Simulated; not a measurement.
# K2TlBiF6: bonding charge in real space, part 2 of 3

Aim: see in K2TlBiF6 how the density differs from that of free atoms, which states sit where, where a hole goes, how charge passes between sublattices and how expansion changes the bonding charge. The geometry is as listed and is not relaxed.

DFT r2SCAN, scalar-relativistic, plane waves, PAW.

**5. Removing 0.25 electron a cell**

A uniform background keeps the cell neutral, and the atoms stay fixed.

input.yaml

```yaml
crystal:
  lattice:
    - [0.0, 4.905067, 4.905067]
    - [4.905067, 0.0, 4.905067]
    - [4.905067, 4.905067, 0.0]
  atoms:
    - { symbol: K, position: [0.75, 0.75, 0.75] }
    - { symbol: K, position: [0.25, 0.25, 0.25] }
    - { symbol: Tl, position: [0.5, 0.5, 0.5] }
    - { symbol: Bi, position: [0.0, 0.0, 0.0] }
    - { symbol: F, position: [0.768782, 0.231218, 0.231218] }
    - { symbol: F, position: [0.231218, 0.231218, 0.768782] }
    - { symbol: F, position: [0.231218, 0.768782, 0.768782] }
    - { symbol: F, position: [0.231218, 0.768782, 0.231218] }
    - { symbol: F, position: [0.768782, 0.231218, 0.768782] }
    - { symbol: F, position: [0.768782, 0.768782, 0.231218] }
total_charge: 0.25
basis:
  ecutwfc: 500
  fft_grid_basis: typed
kpoints:
  mp_grid: { grid: [6, 6, 6] }
hamiltonian:
  xc: r2scan
  pseudopotentials: { kind: paw }
scf:
  occupations: { method: gaussian, width: 0.05 }
output:
  forces: true
  stress: true
  eigenvalues: true
  bader: true
  write_density: true
  volumetric_format: npy
```

The run is started by

```bash
$ dft run input.yaml --threads 2 --pin off --max-ram 4096MiB --backend cpu --events-out ev --progress --plain --runs-dir out
```

The log of the run:

```text
Warning: RAYON_NUM_THREADS=2 ignored (pool sized by the plan → 2); use --threads N
Engine: dft, aarch64-unknown-linux-gnu
Pseudopotentials: kind: paw
Pseudopotential: K, paw, valence charge 9, recommended cutoff 500 eV (meta_gga), K.paw
Pseudopotential: Tl, paw, valence charge 13, recommended cutoff 500 eV (meta_gga), Tl.paw
Pseudopotential: Bi, paw, valence charge 15, recommended cutoff 500 eV (meta_gga), Bi.paw
Pseudopotential: F, paw, valence charge 7, recommended cutoff 500 eV (meta_gga), F.paw
Functional definition: r2SCAN
  parameter k0 = 0.174
  parameter k1 = 0.065
  parameter a1 = 4.9479
  exchange = r2scan_x(k0 = k0, k1 = k1, a1 = a1)
  correlation = r2scan_c
Crystal: 10 atoms, lattice volume = 236.029 Å³
Basis set: ecut = 500 eV, 5961 PW (Γ), exchange–correlation on 216×216×216 points (64 copies of the dense FFT grid, shifted against one another)
Bands: 54, of which v1, the nominal top of the filled ones, is band 44 counted from 1 (43 counted from 0)
Symmetry: 48 space group operations
Space group: Fm-3m (ITA 225), of the structure as read, at distance tolerance 6.2e-5 Å
k-points: 16 of 216
Non-local potential: K, projectors of the file, l = 0: 3, l = 1: 2, l = 2: 2
Non-local potential: Tl, projectors of the file, l = 0: 2, l = 1: 2, l = 2: 2, l = 3: 1
Non-local potential: Bi, projectors of the file, l = 0: 2, l = 1: 2, l = 2: 2, l = 3: 2
Non-local potential: F, projectors of the file, l = 0: 2, l = 1: 2, l = 2: 1
PAW form: soft (Blöchl's): semilocal exchange-correlation on the pseudo side does not see the compensation charge
PAW frozen core: K, regenerated for the run's functional (the file was generated under x = pbe(κ = 0.804, μ = 0.2195149727645171), c = pbe(β = 0.06672455060314922))
PAW frozen core: Tl, regenerated for the run's functional (the file was generated under x = pbe(κ = 0.804, μ = 0.2195149727645171), c = pbe(β = 0.06672455060314922))
PAW frozen core: Bi, regenerated for the run's functional (the file was generated under x = pbe(κ = 0.804, μ = 0.2195149727645171), c = pbe(β = 0.06672455060314922))
PAW frozen core: F, regenerated for the run's functional (the file was generated under x = pbe(κ = 0.804, μ = 0.2195149727645171), c = pbe(β = 0.06672455060314922))
PAW one-centre angular grid: K, 302 points (default); XC on 160 Gauss nodes
PAW one-centre angular grid: Tl, 590 points (default); XC on 160 Gauss nodes
PAW one-centre angular grid: Bi, 590 points (default); XC on 160 Gauss nodes
PAW one-centre angular grid: F, 302 points (default); XC on 160 Gauss nodes
Initial density: superposition of atomic densities (neutral atoms scaled as one to the charged cell's electrons: chi_scale 0, normalization atom), corrected by the library's trained network
Initial wavefunctions: pseudopotential atomic-orbital guess
Functional: x = r2scan, c = r2scan; τ floored in thin density (d = 2e-4 eV/Å³)
SCF iter   1: F=—  HF=-31821.205454 eV  |F-HF|=—  |Δ(HF+E_count)|=         —  Δρ=1.32e-2  dr2=3.37e-1  dr2_τ=1.85e-1  ethr=1.77e-3  ⟨swp⟩=8.2  Hψ=3746  notcnv=0  defer=8
preconditioner: auto → Resta (q_TF=auto, 2.314 Å⁻¹)  ε∞=2.6  [insulator: Δε(μ)=0.088 eV  Ē_g=17.300 eV  σ=0.050 eV  W_gap=0.79  n_scr=58 (ndim 8)  ℏωp=22.1 eV  f_vac=0.258  D(μ)=1.30/eV (n_scr^D=0)  ε∞_Penn≈2.6]
SCF iter   2: F=—  HF=-31821.272230 eV  |F-HF|=—  |Δ(HF+E_count)|=   6.68e-2  Δρ=4.93e-3  dr2=2.13e-2  dr2_τ=7.48e-3  ethr=3.84e-4  ⟨swp⟩=2.9  Hψ=1781  notcnv=0  defer=71
SCF iter   3: F=—  HF=-31821.272402 eV  |F-HF|=—  |Δ(HF+E_count)|=   1.72e-4  Δρ=1.86e-3  dr2=5.91e-3  dr2_τ=5.60e-4  ethr=2.43e-5  ⟨swp⟩=2.3  Hψ=1266  notcnv=0  defer=55
automatic band count: iteration 3 solves 53 bands in place of 54: the levels show a gap, and the empty bands left out lie too high to hold charge; the band table lists the bands solved (type scf.n_extra_bands for more)
SCF iter   4: F=—  HF=-31821.271322 eV  |F-HF|=—  |Δ(HF+E_count)|=   1.08e-3  Δρ=4.38e-4  dr2=2.15e-4  dr2_τ=5.11e-5  ethr=6.73e-6  ⟨swp⟩=2.0  Hψ=1175  notcnv=0  defer=55
SCF iter   5: F=—  HF=-31821.271373 eV  |F-HF|=—  |Δ(HF+E_count)|=   5.08e-5  Δρ=8.40e-5  dr2=1.34e-5  dr2_τ=1.43e-6  ethr=2.45e-7  ⟨swp⟩=2.0  Hψ=1189  notcnv=0  defer=55
SCF iter   6: F=—  HF=-31821.271292 eV  |F-HF|=—  |Δ(HF+E_count)|=   8.04e-5  Δρ=1.40e-5  dr2=4.71e-7  dr2_τ=7.66e-8  ethr=1.53e-8  ⟨swp⟩=2.0  Hψ=1465  notcnv=0  defer=55
SCF iter   7: F=-31821.271292 eV  HF=-31821.271292 eV  |F-HF|=3.57e-8  |Δ(HF+E_count)|=   7.34e-8  Δρ=4.18e-6  dr2=4.34e-8  dr2_τ=2.96e-9  ethr=1.14e-10  ⟨swp⟩=11.9  Hψ=4334  notcnv=0
SCF 1 converged in 7 iterations: F = -31821.271292 eV  dr2 = 4.34e-8
SCF converged after 7 iterations
Free energy (F): -31821.271292 eV
Harris-Foulkes:  -31821.271292 eV  (|F-HF|=3.57e-8)
Internal energy: -31821.269592 eV  (E = F + TS)
E sigma→0 (E₀):  -31821.270442 eV
Entropy (-TS):   -0.001700 eV (-0.170 meV/atom)
Fermi energy:    2.503973 eV
--- Per-component energies (eV) ---
  E_band       = -805.541918
  E_kinetic    = 2380.248700
  E_local      = -8649.907968  (includes V_loc(G=0)·N_el)
  E_nonlocal   = 1345.822166
  E_hartree    = 3219.754324
  E_xc         = -1101.986386
  E_vxc        = -1384.274497  (∫ρ·V_xc dr)
  E_paw        = -23669.870608  (= ΣΔE_a)
  E_vpaw       = -1036.141271  (= ΣTr[D̂ρ^β])
  E_aug_tail   = 0.005938  (compensation charges beyond the density's cutoff)
  E_vtau       = 99.189851  (kinetic-family band-sum trace: ∫τ·v_τ [+ j·A + Jᵃ·Aᵃ] dr)
  E_ewald      = -5346.670347
  E_core_change = 1.334589  (= ΣΔE_core)
  E_smearing   = -0.001700  (= −TS)
  E_closure    = 0.000000  (closes the sum)
  E_deformation_potential = 2.441007  (in the stress; not in F)
  Σ components = -31821.271292   (vs F -31821.271292, Δ=0.00e0)
--- Forces (eV/Å), atoms counted from 1 ---
  atom   1  K     -0.00000000    -0.00000000     0.00000000
  atom   2  K      0.00000000    -0.00000000     0.00000000
  atom   3  Tl     0.00000000    -0.00000000    -0.00000000
  atom   4  Bi    -0.00000000     0.00000000     0.00000000
  atom   5  F     -0.18963211     0.00000000     0.00000000
  atom   6  F      0.00000000    -0.00000000    -0.18963211
  atom   7  F      0.18963211    -0.00000000     0.00000000
  atom   8  F     -0.00000000    -0.18963211    -0.00000000
  atom   9  F      0.00000000     0.18963211     0.00000000
  atom  10  F     -0.00000000    -0.00000000     0.18963211
  max |Σ_I F_I| component: 2.85e-17 eV/Å
--- Stress (GPa, compression-positive) ---
       -2.171510      -0.000000       0.000000
       -0.000000      -2.171510       0.000000
        0.000000       0.000000      -2.171510
  P = ⅓ Tr σ = -2.1715 GPa (-21.715 kbar)
--- Band table (eV; the first three rows and the last of 16) ---
  k-point 0: bands = ["-28.1910", "-28.1891", "-21.2610", "-21.2610", "-20.7251", "-20.4912", "-20.4912", "-20.4912", "-20.2910", "-20.2910", "-20.2910", "-19.3658", "-19.3658", "-10.8832", "-10.8832", "-10.8832", "-10.8669", "-10.8669", "-10.8669", "-7.2816", "-6.9530", "-6.9530", "-6.9530", "-6.9416", "-6.9416", "-2.3637", "-2.3637", "-2.3637", "-1.2107", "-1.0181", "-1.0181", "-1.0181", "-0.6484", "-0.6484", "-0.6070", "-0.6070", "-0.6070", "-0.5716", "-0.5716", "-0.5716", "-0.2870", "-0.2870", "-0.2870", "3.1933", "6.9171", "6.9171", "6.9171", "7.3467", "9.5952", "9.5952", "9.8229", "9.8229", "9.8229"]
  k-point 1: bands = ["-28.1909", "-28.1892", "-21.2614", "-21.2614", "-20.7202", "-20.4969", "-20.4905", "-20.4905", "-20.2910", "-20.2910", "-20.2910", "-19.3662", "-19.3662", "-10.8817", "-10.8817", "-10.8807", "-10.8676", "-10.8676", "-10.8667", "-7.2593", "-6.9532", "-6.9529", "-6.9529", "-6.9463", "-6.9463", "-2.6445", "-2.2898", "-2.2898", "-1.0496", "-1.0235", "-1.0043", "-1.0043", "-0.7396", "-0.7396", "-0.6095", "-0.6095", "-0.5795", "-0.5795", "-0.5586", "-0.3551", "-0.3126", "-0.3126", "-0.3008", "2.9027", "7.0890", "7.0890", "7.1189", "7.4198", "9.2990", "9.2990", "9.8020", "10.0532", "10.0532"]
  k-point 2: bands = ["-28.1905", "-28.1895", "-21.2621", "-21.2621", "-20.7094", "-20.5092", "-20.4890", "-20.4890", "-20.2910", "-20.2910", "-20.2910", "-19.3670", "-19.3670", "-10.8780", "-10.8780", "-10.8750", "-10.8699", "-10.8699", "-10.8669", "-7.2130", "-6.9558", "-6.9558", "-6.9537", "-6.9526", "-6.9526", "-3.0208", "-2.1077", "-2.1077", "-1.0351", "-1.0193", "-1.0193", "-0.9939", "-0.9078", "-0.9078", "-0.6579", "-0.6579", "-0.5596", "-0.5596", "-0.5274", "-0.3598", "-0.3598", "-0.3339", "0.3910", "2.1939", "7.4312", "7.5313", "7.5313", "7.6050", "8.8309", "8.8309", "9.6687", "10.3059", "10.3059"]
  k-point 15: bands = ["-28.1901", "-28.1898", "-21.2697", "-21.2615", "-20.7017", "-20.4963", "-20.4922", "-20.4922", "-20.2910", "-20.2910", "-20.2910", "-19.3777", "-19.3664", "-10.8797", "-10.8783", "-10.8762", "-10.8681", "-10.8634", "-10.8620", "-7.4353", "-6.9539", "-6.9529", "-6.9524", "-6.9503", "-6.6348", "-2.7878", "-2.2875", "-2.2549", "-1.7057", "-1.0541", "-0.9869", "-0.9109", "-0.8307", "-0.7839", "-0.7527", "-0.6318", "-0.6175", "-0.6072", "-0.6051", "-0.4412", "-0.4045", "-0.3287", "1.4234", "1.9779", "6.7823", "7.0228", "7.6763", "8.7452", "9.2173", "9.2469", "9.6620", "10.1086", "10.1268"]
--- Bader charges: 10 sites ---
  site symbol  charge [e]  shift [e]
     0      K      0.9449     0.0000
     1      K      0.9449     0.0000
     2     Tl      0.9622     0.0000
     3     Bi      2.2274     0.0009
     4      F     -0.8049     0.0001
     5      F     -0.8049     0.0001
     6      F     -0.8049     0.0001
     7      F     -0.8049     0.0001
     8      F     -0.8049     0.0001
     9      F     -0.8049     0.0001
  estimated error of the sums over rays = 2.4e-4 e
```

Run time: 69 s. Hardware: 2 threads of Arm Neoverse N1, shared host; peak memory 1.3 GiB.

Change of density for each electron removed.

Density after less before, for each carrier, in a lattice plane of the grid's cell (edges 6.94 and 6.94 Å, at 0.231 of the third edge), which holds K and F.

Values in 10⁻³ per Å³, 12 rows by 12 columns:
```
  -4.96   -3.93   -6.06   -4.75   -2.16   -1.25   -1.54   -3.56   -5.29   -5.70   -4.21   -8.91
  -4.58   -7.82  -48.44   24.11   -5.10   -2.23   -2.24   -3.81   -1.50   -6.24  -17.32   -4.21
  -3.19   -4.27  -21.78  -52.90  -25.16   -3.05   -4.05   -2.86  -14.22 -110.01   -6.24   -5.70
  -2.97   -2.52   -5.28    0.30  -15.40   -2.68   -6.77   -7.48   -3.06  -14.22   -1.50   -5.29
  -2.82   -1.49   -2.06   -3.40   -4.03   -2.90   -6.48  -10.86   -7.48   -2.86   -3.81   -3.56
  -1.27   -0.56   -0.53   -1.26   -1.45   -2.01   -3.38   -6.48   -6.77   -4.05   -2.24   -1.54
  -0.52   -0.03   -0.05   -0.03   -0.38   -1.06   -2.01   -2.90   -2.68   -3.05   -2.23   -1.25
  -0.62    0.10   -3.55   -4.47   -0.27   -0.38   -1.45   -4.03  -15.40  -25.16   -5.10   -2.16
  -1.36   -0.15   -2.83   -4.75   -4.47   -0.03   -1.26   -3.40    0.30  -52.90   24.11   -4.75
  -3.01   -0.85   -0.02   -2.83   -3.55   -0.05   -0.53   -2.06   -5.28  -21.78  -48.44   -6.06
  -2.88   -1.75   -0.85   -0.15    0.10   -0.03   -0.56   -1.49   -2.52   -4.27   -7.82   -3.93
  -3.84   -2.88   -3.01   -1.36   -0.62   -0.52   -1.27   -2.82   -2.97   -3.19   -4.58   -4.96
```
Columns run along the first of these edges and rows up along the second, over one cell in 12 and 12 even steps from the bottom left corner. Atoms in the plane (fractional): K at (0.25, 0.25), F at (0.77, 0.23), F at (0.23, 0.77), F at (0.77, 0.77).

**Where does the doped charge go?**

- In space (atomic cells sized by Bader volumes, not orbital character) the change of density that the hole brings, screening included, divides as F about 60 %, Tl about 25 %, Bi about 10 % and K little; this need not match the band edge's orbital character.
- Outside the cores it is densest at the edge of the F core regions.
- Screening moves a further 0.1 e the other way for each carrier.

**6. The crystal without its K atoms**

The atoms left keep their places in the same cell.

input.yaml

```yaml
crystal:
  lattice:
    - [0.0, 4.905067, 4.905067]
    - [4.905067, 0.0, 4.905067]
    - [4.905067, 4.905067, 0.0]
  atoms:
    - { symbol: Tl, position: [0.5, 0.5, 0.5] }
    - { symbol: Bi, position: [0.0, 0.0, 0.0] }
    - { symbol: F, position: [0.768782, 0.231218, 0.231218], spin: 1.0 }
    - { symbol: F, position: [0.231218, 0.231218, 0.768782], spin: 1.0 }
    - { symbol: F, position: [0.231218, 0.768782, 0.768782], spin: 1.0 }
    - { symbol: F, position: [0.231218, 0.768782, 0.231218], spin: 1.0 }
    - { symbol: F, position: [0.768782, 0.231218, 0.768782], spin: 1.0 }
    - { symbol: F, position: [0.768782, 0.768782, 0.231218], spin: 1.0 }
magnetization:
  spin_polarized: true
basis:
  ecutwfc: 500
  fft_grid_basis: typed
kpoints:
  mp_grid: { grid: [6, 6, 6] }
hamiltonian:
  xc: r2scan
  pseudopotentials: { kind: paw }
scf:
  occupations: { method: gaussian, width: 0.1 }
output:
  forces: true
  stress: true
  eigenvalues: true
  bader: true
  write_density: true
  volumetric_format: npy
  populations: true
```

The run is started by

```bash
$ dft run input.yaml --threads 2 --pin off --max-ram 4096MiB --backend cpu --events-out ev --progress --plain --runs-dir out
```

The log of the run, shortened:

```text
Warning: RAYON_NUM_THREADS=2 ignored (pool sized by the plan → 2); use --threads N
[...]
Pseudopotentials: kind: paw
Pseudopotential: Tl, paw, valence charge 13, recommended cutoff 500 eV (meta_gga), Tl.paw
Pseudopotential: Bi, paw, valence charge 15, recommended cutoff 500 eV (meta_gga), Bi.paw
Pseudopotential: F, paw, valence charge 7, recommended cutoff 500 eV (meta_gga), F.paw
Functional definition: r2SCAN
[...]
Crystal: 8 atoms, lattice volume = 236.029 Å³
[...]
  spilling = 0.002913 (of n_electrons = 70.000000)
--- Bader charges: 8 sites ---
  site symbol  charge [e]  shift [e]    m [muB]
     0     Tl      1.4523     0.0000     0.0001
     1     Bi      2.4639     0.0012     0.0001
     2      F     -0.6527     0.0002     0.0001
     3      F     -0.6527     0.0002     0.0001
     4      F     -0.6527     0.0002     0.0001
     5      F     -0.6527     0.0002     0.0001
     6      F     -0.6527     0.0002     0.0001
     7      F     -0.6527     0.0002     0.0001
  estimated error of the sums over rays = 2.3e-4 e
```

Wall time 4 min (2 threads of Arm Neoverse N1, shared host); peak memory 1.4 GiB.

**7. The K sublattice alone**

The atoms left keep their places in the same cell.

input.yaml

```yaml
crystal:
  lattice:
    - [0.0, 4.905067, 4.905067]
    - [4.905067, 0.0, 4.905067]
    - [4.905067, 4.905067, 0.0]
  atoms:
    - { symbol: K, position: [0.75, 0.75, 0.75] }
    - { symbol: K, position: [0.25, 0.25, 0.25] }
basis:
  ecutwfc: 500
  fft_grid_basis: typed
kpoints:
  mp_grid: { grid: [6, 6, 6] }
hamiltonian:
  xc: r2scan
  pseudopotentials: { kind: paw }
scf:
  occupations: { method: gaussian, width: 0.1 }
output:
  forces: true
  stress: true
  eigenvalues: true
  bader: true
  write_density: true
  volumetric_format: npy
```

The run is started by

```bash
$ dft run input.yaml --threads 2 --pin off --max-ram 4096MiB --backend cpu --events-out ev --progress --plain --runs-dir out
```

The log of the run, shortened:

```text
Warning: RAYON_NUM_THREADS=2 ignored (pool sized by the plan → 2); use --threads N
[...]
Pseudopotentials: kind: paw
Pseudopotential: K, paw, valence charge 9, recommended cutoff 500 eV (meta_gga), K.paw
Functional definition: r2SCAN
[...]
Crystal: 2 atoms, lattice volume = 236.029 Å³
Basis set: ecut = 500 eV, 5961 PW (Γ), exchange–correlation on 216×216×216 points (64 copies of the dense FFT grid, shifted against one another)
[...]
       -0.000000      -0.525588       0.000000
        0.000000       0.000000      -0.525588
  P = ⅓ Tr σ = -0.5256 GPa (-5.256 kbar)
--- Band table (eV; the first three rows and the last of 16) ---
  k-point 0: bands = ["-33.7683", "-33.7662", "-16.4656", "-16.4656", "-16.4656", "-16.4482", "-16.4482", "-16.4482", "-1.4204", "2.8031", "2.8031", "2.8031", "3.3861"]
[...]
--- Bader charges: 2 sites ---
  site symbol  charge [e]  shift [e]
     0      K      0.0000     0.0000
     1      K      0.0000     0.0000
  estimated error of the sums over rays = 8.2e-7 e
```

It took 14 s on 2 threads of Arm Neoverse N1, shared host; peak memory 1 GiB.

**8. The cell at 106 % of its volume**

Fractional coordinates and the k mesh are kept.

input.yaml

```yaml
crystal:
  lattice:
    - [0.0, 5.001269208, 5.001269208]
    - [5.001269208, 0.0, 5.001269208]
    - [5.001269208, 5.001269208, 0.0]
  atoms:
    - { symbol: K, position: [0.75, 0.75, 0.75] }
    - { symbol: K, position: [0.25, 0.25, 0.25] }
    - { symbol: Tl, position: [0.5, 0.5, 0.5] }
    - { symbol: Bi, position: [0.0, 0.0, 0.0] }
    - { symbol: F, position: [0.768782, 0.231218, 0.231218] }
    - { symbol: F, position: [0.231218, 0.231218, 0.768782] }
    - { symbol: F, position: [0.231218, 0.768782, 0.768782] }
    - { symbol: F, position: [0.231218, 0.768782, 0.231218] }
    - { symbol: F, position: [0.768782, 0.231218, 0.768782] }
    - { symbol: F, position: [0.768782, 0.768782, 0.231218] }
basis:
  ecutwfc: 500
  fft_grid_basis: typed
kpoints:
  mp_grid: { grid: [6, 6, 6] }
hamiltonian:
  xc: r2scan
  pseudopotentials: { kind: paw }
scf:
  occupations: { method: gaussian, width: 0.05 }
output:
  forces: true
  stress: true
  eigenvalues: true
  bader: true
  write_density: true
  volumetric_format: npy
  elf: true
```

The run is started by

```bash
$ dft run input.yaml --threads 2 --pin off --max-ram 4096MiB --backend cpu --events-out ev --progress --plain --runs-dir out
```

The log of the run, shortened:

```text
Warning: RAYON_NUM_THREADS=2 ignored (pool sized by the plan → 2); use --threads N
[...]
Pseudopotentials: kind: paw
Pseudopotential: K, paw, valence charge 9, recommended cutoff 500 eV (meta_gga), K.paw
Pseudopotential: Tl, paw, valence charge 13, recommended cutoff 500 eV (meta_gga), Tl.paw
Pseudopotential: Bi, paw, valence charge 15, recommended cutoff 500 eV (meta_gga), Bi.paw
[...]
--- Band table (eV; the first three rows and the last of 16) ---
[...]
--- Bader charges: 10 sites ---
  site symbol  charge [e]  shift [e]
     0      K      0.9463     0.0000
     1      K      0.9463     0.0000
     2     Tl      0.8845     0.0000
     3     Bi      2.1705     0.0011
     4      F     -0.8246     0.0002
     5      F     -0.8246     0.0002
     6      F     -0.8246     0.0002
     7      F     -0.8246     0.0002
     8      F     -0.8246     0.0002
     9      F     -0.8246     0.0002
  estimated error of the sums over rays = 1.9e-4 e
```

Run time: 76 s. Hardware: 2 threads of Arm Neoverse N1, shared host; peak memory 1.3 GiB.

Deformation density at this volume.

Deformation density in a lattice plane of the grid's cell (edges 7.07 and 7.07 Å, at 0.231 of the third edge), which holds K and F.

Ten even steps from ' ' (-77.79 × 10⁻³ e/Å³) to '@' (178.72 × 10⁻³ e/Å³):
```
..::----------::::::::::::::--------::..        
..::==++**++==----::::::::----==++**++==::      
..::++##%%%%##++----::::::::--++##@@%%##++::..  
..::==##++==@@%%++--::::::::--==##@@**--##++::..
..::--**##****##**==--::::::::--++##****####==::
::::::--**%%@@%%**==--::::::::::--++##@@@@##++--
::::::::--++****++==--::::::::::::--==++****==--
::::::::::----====----::::::::::::::----====----
::::::::::::::------::::::::::::::::::::------::
::::::::::::::::::::::::::::::::::::::::::::::::
::::::::::::::::::::::::::::::::::::::::::::::::
::::::::::::::::::::::::::::------------::::::::
::::::::::::::::::::::::::----==++**++==----::::
::::::::::....::::::::::::----++########++==--::
::::::::::::  ..::::::::::::--==##@@**%%%%++----
::::::::::::::::::::::::::::----++%%**::%%##==--
::::::::::::::::::::::::::::::----++########++--
::::::::::::::::::::::::::::::::::--==++**++==--
::::::::::::::::::::::::::::::::::::::::::::::::
..::::::::::::::::::::::::::::::::::............
```
Columns run along the first of these edges and rows up along the second, over one cell in 24 and 20 even steps from the bottom left corner. Atoms in the plane (fractional): K at (0.25, 0.25), F at (0.77, 0.23), F at (0.23, 0.77), F at (0.77, 0.77).

**Where does charge go when the atoms form this crystal?**

Bi–F (2.31 Å): Δρ is −0.03 e/Å³ at the midpoint, with little build-up between the atoms.
F–Tl (2.69 Å): Δρ is −0.02 e/Å³ at the midpoint: little charge gathers at the midpoint.
F–K (3.54 Å): Δρ is −0.009 e/Å³ at the midpoint: little charge gathers at the midpoint.
In all about 0.26 e an atom is rearranged against the free atoms.
Bader charges: K +0.95, Tl +0.88, Bi +2.17 and F −0.82 e.

**Metal or insulator at this level?**

It is gapped, with a Kohn–Sham gap of 3.5 eV on the k-point mesh.

(Continued in part 3 of 3.)
